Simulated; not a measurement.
# BGePH (doublet): correlated methods under varied settings at distance Ge2–H4 = 1.945 Å

Aim: run BGePH (doublet) at one geometry under a spread of methods and options, and see what each costs and gives.

The runs use an electronic-structure code, Gaussian basis; the settings change from run to run.

21 further runs of the same task are left out: 2 for a mislabelled method, 13 that didn't finish, 6 set aside as unsound or not needed.

### 1 The system

The geometry derives from a PBE0/def2-TZVP stationary point (not a proven minimum). One bond is set to the value named and the two fragments are kept rigid. No spin-orbit coupling is included. The filled d shell of Ge may be among the frozen orbitals whatever the setting's name suggests; the logs give the count.

4 atoms, charge 0, spin multiplicity 2.

Atoms are counted from 1 here; the program's logs count them from 0.

Bond lengths: B1–Ge2 2.043 Å, B1–P3 1.739 Å, Ge2–P3 2.391 Å, Ge2–H4 1.945 Å. Angles: Ge2–B1–P3 78.0°, B1–Ge2–P3 45.3°, B1–Ge2–H4 131.9°, P3–Ge2–H4 86.6°, B1–P3–Ge2 56.7°.

### 2 BCCD(T) on ROHF/STO-3G

in.yaml reads:

```yaml
crystal:
  periodic: [false, false, false]
  atoms:
    - {symbol: B, position_ang: [0.000000, -1.250281, -0.806097]}
    - {symbol: Ge, position_ang: [0.000000, 0.029871, 0.785644]}
    - {symbol: P, position_ang: [0.000000, 0.302168, -1.590164]}
    - {symbol: H, position_ang: [0.000000, 1.971972, 0.891809]}
basis:
  gaussian: {orbitals: STO-3G}
magnetization: {spin_polarized: false, initial_magnetization: 1}
hamiltonian: {pseudopotentials: {relativity: none}}
correlation: {method: bccd_t, electrons: all}
```

Started as:

```bash
$ dft run in.yaml --threads 1 --pin off --events-out ev --progress --plain --max-ram 2393MiB
```

The program printed:

```text
Functional definition: HF
  name "HF"
  cite "Fock, Z. Phys. 61, 126 (1930) doi:10.1007/BF01340294"
  parent pbe
  exchange = exact_x
  correlation = 0
349 factors; integrals over basis functions are off by at most 4.4e-5 eV
mean field evaluation 1: about -65669.8817 eV, gradient 1.1e1 eV
mean field evaluation 2: about -65669.9055 eV, gradient 1.1e1 eV
mean field evaluation 4: about -65671.2772 eV, gradient 3.6e0 eV
mean field evaluation 8: about -65671.5664 eV, gradient 1.1e-1 eV
mean field evaluation 16: about -65671.4981 eV, gradient 1.3e0 eV
mean field evaluation 32: about -65671.5061 eV, gradient 1.9e0 eV
mean field evaluation 64: about -65667.6182 eV, gradient 6.8e0 eV
mean field evaluation 96: about -65669.0962 eV, gradient 6.2e0 eV
mean field evaluation 128: about -65668.7397 eV, gradient 4.5e-2 eV
mean field evaluation 160: about -65668.6142 eV, gradient 3.2e-2 eV
mean field evaluation 192: about -65668.7400 eV, gradient 2.7e-1 eV
mean field evaluation 224: about -65658.6345 eV, gradient 2.1e1 eV
mean field evaluation 256: about -65666.2231 eV, gradient 8.1e0 eV
mean field evaluation 288: about -65666.9347 eV, gradient 1.9e0 eV
mean field -65671.56569591 eV, -2413.3855255386 hartree, gradient 8.7e-6 eV, S^2 0.750000; 7 other end points of the search recorded, 0 dependent functions left out
mean field evaluation 320: about -65671.6872 eV, gradient 1.1e0 eV
mean field evaluation 352: about -65671.9409 eV, gradient 8.3e-2 eV
mean field evaluation 384: about -65671.7038 eV, gradient 8.9e-1 eV
mean field evaluation 416: about -65668.8755 eV, gradient 3.3e0 eV
determinant -65671.56569591 eV, -2413.3855255386 hartree, with singles and doubles -65676.64594326 eV, -2413.5722211853 hartree
determinant -65668.73978983 eV, -2413.2816754057 hartree, with singles and doubles -65673.22699054 eV, -2413.4465769901 hartree
determinant -65668.61413773 eV, -2413.2770577763 hartree, with singles and doubles -65674.99094817 eV, -2413.5114012374 hartree
unrestricted determinant -65671.96304656 eV, -2413.4001279056 hartree, S^2 1.2508
reference -65671.56569591 eV, -2413.3855255386 hartree; 27, 26 occupied and 6, 7 virtual orbitals, 349 factors
second order -4.30147455 eV of doubles, -0.04277692 eV of singles
cycle   1  -5.06759013 eV  change    1.3e-2 eV  update   2.5e-2
cycle   2  -5.06534757 eV  change    2.2e-3 eV  update   1.2e-2
cycle   3  -5.06570581 eV  change   -3.6e-4 eV  update   6.2e-3
cycle   4  -5.05938649 eV  change    6.3e-3 eV  update   4.1e-3
cycle   5  -5.06058177 eV  change   -1.2e-3 eV  update   2.1e-3
cycle   6  -5.06114362 eV  change   -5.6e-4 eV  update   1.1e-3
cycle   7  -5.06112747 eV  change    1.6e-5 eV  update   6.2e-4
cycle   8  -5.06103914 eV  change    8.8e-5 eV  update   3.1e-4
cycle   9  -5.06102852 eV  change    1.1e-5 eV  update   1.6e-4
cycle  10  -5.06102294 eV  change    5.6e-6 eV  update   9.2e-5
cycle  11  -5.06101345 eV  change    9.5e-6 eV  update   4.9e-5
perturbative correction -0.29177981 eV, -0.0107227102 hartree
Total energy: -65676.91848917 eV, -2413.5822370626 hartree
```

It took 8 s on 1 thread of AMD EPYC 7R43, shared host.

From the report: correlation -5.3528 eV; largest double amplitude 0.11.

### 3 BCCD on ROHF/cc-pVDZ

Changes to in.yaml since step 2:

```diff
@@ -8,5 +8,5 @@
 basis:
-  gaussian: {orbitals: STO-3G}
+  gaussian: {orbitals: cc-pVDZ}
 magnetization: {spin_polarized: false, initial_magnetization: 1}
-hamiltonian: {pseudopotentials: {relativity: none}}
-correlation: {method: bccd_t, electrons: all}
+correlation: {method: bccd, electrons: outside_noble_gas, diis_vectors: 4}
+scf: {omitted_lower_state_checks: [cluster_reference]}
```

Same command.

The program printed:

```text
Functional definition: HF
  name "HF"
  cite "Fock, Z. Phys. 61, 126 (1930) doi:10.1007/BF01340294"
  parent pbe
  exchange = exact_x
  correlation = 0
these checks for a lower state are left out or cut short: cluster_reference
697 factors; integrals over basis functions are off by at most 1.6e-3 eV
mean field evaluation 1: about -66426.9446 eV, gradient 1.1e1 eV
mean field evaluation 2: about -66426.9837 eV, gradient 1.2e1 eV
mean field evaluation 4: about -66428.0689 eV, gradient 2.8e0 eV
mean field evaluation 8: about -66428.2824 eV, gradient 6.2e-1 eV
mean field evaluation 16: about -66428.2929 eV, gradient 1.6e-6 eV
mean field evaluation 32: about -66423.3776 eV, gradient 2.3e1 eV
mean field evaluation 64: about -66428.2875 eV, gradient 6.9e-1 eV
mean field evaluation 96: about -66426.0086 eV, gradient 1.8e0 eV
mean field -66428.29293048 eV, -2441.1947384809 hartree, gradient 2.3e-6 eV, S^2 0.750000; 8 other end points of the search recorded, 0 dependent functions left out
20 core orbitals not correlated: weight in the atoms' cores, before any rotation towards them, 1.000 or more for the frozen orbitals, at most 0.000 for the correlated occupied ones
reference -66428.29293048 eV, -2441.1947384809 hartree; 7, 6 occupied and 37, 38 virtual orbitals, 697 factors
second order -7.41390065 eV of doubles, -0.05702122 eV of singles
cycle   1  -7.84818065 eV  change   -3.8e-1 eV  update   1.2e-1
cycle   2  -8.20615676 eV  change   -3.6e-1 eV  update   4.8e-2
cycle   3  -8.31041900 eV  change   -1.0e-1 eV  update   3.3e-2
cycle   4  -8.31177324 eV  change   -1.4e-3 eV  update   1.7e-2
cycle   5  -8.30456580 eV  change    7.2e-3 eV  update   1.2e-2
cycle   6  -8.29833716 eV  change    6.2e-3 eV  update   7.7e-3
cycle   7  -8.29740372 eV  change    9.3e-4 eV  update   4.8e-3
cycle   8  -8.29883862 eV  change   -1.4e-3 eV  update   2.5e-3
cycle   9  -8.29973403 eV  change   -9.0e-4 eV  update   1.4e-3
cycle  10  -8.30067830 eV  change   -9.4e-4 eV  update   7.7e-4
cycle  11  -8.30097526 eV  change   -3.0e-4 eV  update   4.3e-4
cycle  12  -8.30104415 eV  change   -6.9e-5 eV  update   3.2e-4
cycle  13  -8.30104838 eV  change   -4.2e-6 eV  update   2.2e-4
cycle  14  -8.30095094 eV  change    9.7e-5 eV  update   1.4e-4
cycle  15  -8.30092416 eV  change    2.7e-5 eV  update   1.0e-4
cycle  16  -8.30091355 eV  change    1.1e-5 eV  update   8.0e-5
cycle  17  -8.30088561 eV  change    2.8e-5 eV  update   5.6e-5
cycle  18  -8.30088699 eV  change   -1.4e-6 eV  update   3.4e-5
cycle  19  -8.30087624 eV  change    1.1e-5 eV  update   2.1e-5
cycle  20  -8.30087023 eV  change    6.0e-6 eV  update   1.1e-5
Total energy: -66436.59380071 eV, -2441.4997898353 hartree
Checks for a lower state left out: cluster_reference
```

Wall time 9.5 s (1 thread of AMD EPYC 7R43, shared host).

From the report: correlation -8.3009 eV; largest double amplitude 0.08.

### 4 CCSDT/STO-3G

in.yaml reads:

```yaml
crystal:
  periodic: [false, false, false]
  atoms:
    - {symbol: B, position_ang: [0.000000, -1.250281, -0.806097]}
    - {symbol: Ge, position_ang: [0.000000, 0.029871, 0.785644]}
    - {symbol: P, position_ang: [0.000000, 0.302168, -1.590164]}
    - {symbol: H, position_ang: [0.000000, 1.971972, 0.891809]}
basis:
  gaussian: {orbitals: STO-3G}
magnetization: {spin_polarized: true, initial_magnetization: 1}
hamiltonian: {xc: {name: PBE0}}
correlation: {method: ccsdt, electrons: valence}
scf: {lower_state_search: light}
```

The command is unchanged.

The program printed:

```text
Functional definition: PBE0
  name "PBE0"
  cite "Adamo & Barone, J. Chem. Phys. 110, 6158 (1999) doi:10.1063/1.478522"
  cite "Perdew, Burke & Ernzerhof, Phys. Rev. Lett. 77, 3865 (1996) doi:10.1103/PhysRevLett.77.3865"
  parent pbe
  parameter a = 0.25
  parameter kappa = 0.804
  parameter beta = 0.06672455060314922
  exchange = (1 - a)*pbe_x(kappa = kappa, mu = beta*pi^2/3) + a*exact_x
  correlation = pbe_c(beta = beta)
507 factors; integrals over basis functions are off by at most 4.8e-8 eV
mean field evaluation 1: about -65693.8081 eV, gradient 6.2e1 eV
mean field evaluation 2: about -65693.8003 eV, gradient 6.2e1 eV
mean field evaluation 4: about -65699.7035 eV, gradient 4.0e1 eV
mean field evaluation 8: about -65718.3481 eV, gradient 1.8e0 eV
mean field evaluation 16: about -65718.4142 eV, gradient 3.3e-3 eV
mean field evaluation 32: about -65710.3784 eV, gradient 2.4e1 eV
mean field evaluation 64: about -65710.0919 eV, gradient 1.0e1 eV
mean field -65718.41419217 eV, -2415.1071760211 hartree, gradient 3.3e-6 eV, S^2 0.774849; 2 other end points of the search recorded, 0 dependent functions left out
15 core orbitals not correlated: weight in the atoms' cores, before any rotation towards them, 0.999 or more for the frozen orbitals, at most 0.000 for the correlated occupied ones
reference -65670.65226957 eV, -2413.3519577400 hartree; 12, 11 occupied and 6, 7 virtual orbitals, 507 factors
second order -4.82032331 eV of doubles, -0.68639805 eV of singles
cycle   1  -5.16956702 eV  change    3.1e-1 eV  update   1.4e-1
cycle   2  -5.71374377 eV  change   -5.4e-1 eV  update   9.5e-2
cycle   3  -6.07026113 eV  change   -3.6e-1 eV  update   3.9e-2
cycle   4  -6.12463729 eV  change   -5.4e-2 eV  update   2.8e-2
cycle   5  -6.12467930 eV  change   -4.2e-5 eV  update   1.3e-2
cycle   6  -6.13584397 eV  change   -1.1e-2 eV  update   9.5e-3
cycle   7  -6.14463309 eV  change   -8.8e-3 eV  update   5.5e-3
cycle   8  -6.14823710 eV  change   -3.6e-3 eV  update   3.3e-3
cycle   9  -6.14902914 eV  change   -7.9e-4 eV  update   2.2e-3
cycle  10  -6.14965312 eV  change   -6.2e-4 eV  update   1.5e-3
cycle  11  -6.14887089 eV  change    7.8e-4 eV  update   9.3e-4
cycle  12  -6.14935550 eV  change   -4.8e-4 eV  update   6.5e-4
cycle  13  -6.14898339 eV  change    3.7e-4 eV  update   3.7e-4
cycle  14  -6.14916055 eV  change   -1.8e-4 eV  update   2.4e-4
cycle  15  -6.14909361 eV  change    6.7e-5 eV  update   1.5e-4
cycle  16  -6.14905233 eV  change    4.1e-5 eV  update   9.8e-5
cycle  17  -6.14900890 eV  change    4.3e-5 eV  update   6.9e-5
cycle  18  -6.14901864 eV  change   -9.7e-6 eV  update   4.1e-5
cycle  19  -6.14900292 eV  change    1.6e-5 eV  update   2.6e-5
cycle  20  -6.14898901 eV  change    1.4e-5 eV  update   1.9e-5
cycle  21  -6.14898609 eV  change    2.9e-6 eV  update   1.3e-5
cycle  22  -6.14898092 eV  change    5.2e-6 eV  update   8.9e-6
cycle  23  -6.14897091 eV  change    1.0e-5 eV  update   6.1e-6
cycle  24  -6.14897135 eV  change   -4.5e-7 eV  update   3.8e-6
cycle  25  -6.14896953 eV  change    1.8e-6 eV  update   3.0e-6
cycle  26  -6.14896895 eV  change    5.8e-7 eV  update   1.8e-6
Total energy: -65676.80123853 eV, -2413.5779281810 hartree
```

It took 9 s on 1 thread of AMD EPYC 7R43, shared host.

From the report: ⟨S²⟩ of the determinant 0.775 (pure doublet: 0.75); correlation -6.1490 eV; T1 0.031; largest double amplitude 0.12. The orbitals are Kohn-Sham ones, so correlation energy and T1 don't compare with those on Hartree-Fock orbitals.

### 5 BCCD on ROHF/cc-pVDZ

in.yaml reads:

```yaml
crystal:
  periodic: [false, false, false]
  atoms:
    - {symbol: B, position_ang: [0.000000, -1.250281, -0.806097]}
    - {symbol: Ge, position_ang: [0.000000, 0.029871, 0.785644]}
    - {symbol: P, position_ang: [0.000000, 0.302168, -1.590164]}
    - {symbol: H, position_ang: [0.000000, 1.971972, 0.891809]}
basis:
  gaussian: {orbitals: cc-pVDZ}
magnetization: {spin_polarized: false, initial_magnetization: 1}
correlation: {method: bccd, electrons: outside_noble_gas, diis_vectors: 4}
accuracy: high
output: {forces: true}
```

Launched as before.

The program printed:

```text
Functional definition: HF
  name "HF"
  cite "Fock, Z. Phys. 61, 126 (1930) doi:10.1007/BF01340294"
  parent pbe
  exchange = exact_x
  correlation = 0
1387 factors; integrals over basis functions are off by at most 4.4e-9 eV
mean field evaluation 1: about -66426.9355 eV, gradient 1.1e1 eV
mean field evaluation 2: about -66426.9853 eV, gradient 1.2e1 eV
mean field evaluation 4: about -66428.0690 eV, gradient 2.8e0 eV
mean field evaluation 8: about -66428.2825 eV, gradient 6.2e-1 eV
mean field evaluation 16: about -66428.2931 eV, gradient 1.3e-8 eV
mean field evaluation 32: about -66423.3781 eV, gradient 2.3e1 eV
mean field evaluation 64: about -66424.2868 eV, gradient 1.9e1 eV
mean field evaluation 96: about -66425.5808 eV, gradient 7.0e-1 eV
mean field evaluation 128: about -66425.5853 eV, gradient 6.3e-1 eV
mean field evaluation 160: about -66426.0393 eV, gradient 7.4e-1 eV
mean field evaluation 192: about -66424.4658 eV, gradient 6.1e-4 eV
mean field evaluation 224: about -66425.3785 eV, gradient 3.5e0 eV
mean field evaluation 256: about -66425.5956 eV, gradient 5.0e-3 eV
mean field evaluation 288: about -66421.5081 eV, gradient 2.2e1 eV
mean field evaluation 320: about -66425.5944 eV, gradient 1.7e-1 eV
mean field evaluation 352: about -66424.4658 eV, gradient 6.4e-4 eV
mean field evaluation 384: about -66421.9737 eV, gradient 8.8e0 eV
mean field evaluation 416: about -66423.4995 eV, gradient 1.1e1 eV
mean field evaluation 448: about -66426.0513 eV, gradient 8.2e-3 eV
mean field evaluation 480: about -66424.4657 eV, gradient 6.0e-2 eV
mean field -66428.29306637 eV, -2441.1947434750 hartree, gradient 2.5e-8 eV, S^2 0.750000; 8 other end points of the search recorded, 0 dependent functions left out
mean field evaluation 512: about -66428.5528 eV, gradient 9.1e-2 eV
determinant -66428.29306637 eV, -2441.1947434750 hartree, with singles and doubles -66436.61621102 eV, -2441.5006133993 hartree
determinant -66426.05126979 eV, -2441.1123589702 hartree, with singles and doubles -66434.16088703 eV, -2441.4103819067 hartree
determinant -66425.59556314 eV, -2441.0956120596 hartree, with singles and doubles -66434.63853823 eV, -2441.4279352647 hartree
20 core orbitals not correlated: weight in the atoms' cores, before any rotation towards them, 1.000 or more for the frozen orbitals, at most 0.000 for the correlated occupied ones
reference -66428.29306637 eV, -2441.1947434750 hartree; 7, 6 occupied and 37, 38 virtual orbitals, 1387 factors
second order -7.41393762 eV of doubles, -0.05702149 eV of singles
cycle   1  -8.29765898 eV  change    2.5e-2 eV  update   2.3e-2
cycle   2  -8.30710430 eV  change   -9.4e-3 eV  update   1.1e-2
cycle   3  -8.30659593 eV  change    5.1e-4 eV  update   7.6e-3
cycle   4  -8.29849464 eV  change    8.1e-3 eV  update   5.5e-3
cycle   5  -8.30123441 eV  change   -2.7e-3 eV  update   3.1e-3
cycle   6  -8.30074373 eV  change    4.9e-4 eV  update   1.4e-3
cycle   7  -8.30085763 eV  change   -1.1e-4 eV  update   7.0e-4
cycle   8  -8.30111172 eV  change   -2.5e-4 eV  update   4.1e-4
cycle   9  -8.30089213 eV  change    2.2e-4 eV  update   2.6e-4
cycle  10  -8.30094581 eV  change   -5.4e-5 eV  update   1.6e-4
cycle  11  -8.30091839 eV  change    2.7e-5 eV  update   9.0e-5
cycle  12  -8.30089880 eV  change    2.0e-5 eV  update   5.6e-5
cycle  13  -8.30089782 eV  change    9.9e-7 eV  update   4.0e-5
cycle  14  -8.30088105 eV  change    1.7e-5 eV  update   2.4e-5
cycle  15  -8.30088274 eV  change   -1.7e-6 eV  update   1.4e-5
cycle  16  -8.30087721 eV  change    5.5e-6 eV  update   1.0e-5
cycle  17  -8.30087638 eV  change    8.2e-7 eV  update   6.4e-6
cycle  18  -8.30087601 eV  change    3.7e-7 eV  update   4.0e-6
cycle  19  -8.30087621 eV  change   -2.0e-7 eV  update   2.7e-6
cycle  20  -8.30087654 eV  change   -3.3e-7 eV  update   1.7e-6
cycle  21  -8.30087621 eV  change    3.3e-7 eV  update   1.0e-6
cycle  22  -8.30087631 eV  change   -9.7e-8 eV  update   6.4e-7
cycle  23  -8.30087612 eV  change    1.9e-7 eV  update   4.5e-7
cycle  24  -8.30087614 eV  change   -1.9e-8 eV  update   3.3e-7
cycle  25  -8.30087607 eV  change    6.4e-8 eV  update   2.4e-7
cycle  26  -8.30087595 eV  change    1.2e-7 eV  update   1.6e-7
cycle  27  -8.30087600 eV  change   -4.5e-8 eV  update   1.2e-7
cycle  28  -8.30087588 eV  change    1.2e-7 eV  update   8.6e-8
cycle  29  -8.30087586 eV  change    2.0e-8 eV  update   6.5e-8
cycle  30  -8.30087583 eV  change    2.8e-8 eV  update   5.1e-8
cycle  31  -8.30087583 eV  change   -4.8e-9 eV  update   1.4e-7
cycle  32  -8.30087582 eV  change    1.6e-8 eV  update   4.8e-8
cycle  33  -8.30087582 eV  change    2.5e-9 eV  update   2.1e-8
cycle  34  -8.30087582 eV  change   -1.5e-9 eV  update   1.2e-8
cycle  35  -8.30087582 eV  change  -3.3e-10 eV  update   7.4e-9
cycle  36  -8.30087582 eV  change  -8.4e-10 eV  update   4.4e-9
cycle  37  -8.30087582 eV  change   2.5e-10 eV  update   2.4e-9
cycle  38  -8.30087582 eV  change   2.3e-10 eV  update   1.3e-9
the calculation of the forces begins
mean field evaluation 544: about -66428.2309 eV, gradient 3.4e-1 eV
Total energy: -66436.59394219 eV, -2441.4997950348 hartree
Atom 0 at     0.000000    -1.250281    -0.806097 Å, force     0.000000    -0.761263    -0.090646 eV/Å
Atom 1 at     0.000000     0.029871     0.785644 Å, force    -0.000000     2.496937     1.139575 eV/Å
Atom 2 at     0.000000     0.302168    -1.590164 Å, force    -0.000000     0.589938    -0.888932 eV/Å
Atom 3 at     0.000000     1.971972     0.891809 Å, force     0.000000    -2.325612    -0.159997 eV/Å
Dipole moment:     0.000000     0.040912     0.138482 e Å
```

Wall time 50 s (1 thread of AMD EPYC 7R43, shared host); peak memory 0.48 GiB.

From the report: correlation -8.3009 eV; largest double amplitude 0.08.

### 6 All runs side by side

```csv
level,correlated,functions,energy (eV),time
BCCD(T) on ROHF/STO-3G,all,33,-65676.9185,8 s
BCCD on ROHF/cc-pVDZ,outside noble gas,64,-66436.5938,9.5 s
CCSDT/STO-3G (on PBE0 orbitals),valence,33,-65676.8012,9 s
BCCD on ROHF/cc-pVDZ,outside noble gas,64,-66436.5939,50 s
```

### 7 Results

```
quantity                        value
    runs                            4
quickest  BCCD(T) on ROHF/STO-3G, 8 s
 slowest   BCCD on ROHF/cc-pVDZ, 50 s
```

Total energies in different bases, with other cores or another treatment of relativity can't be set against each other. 
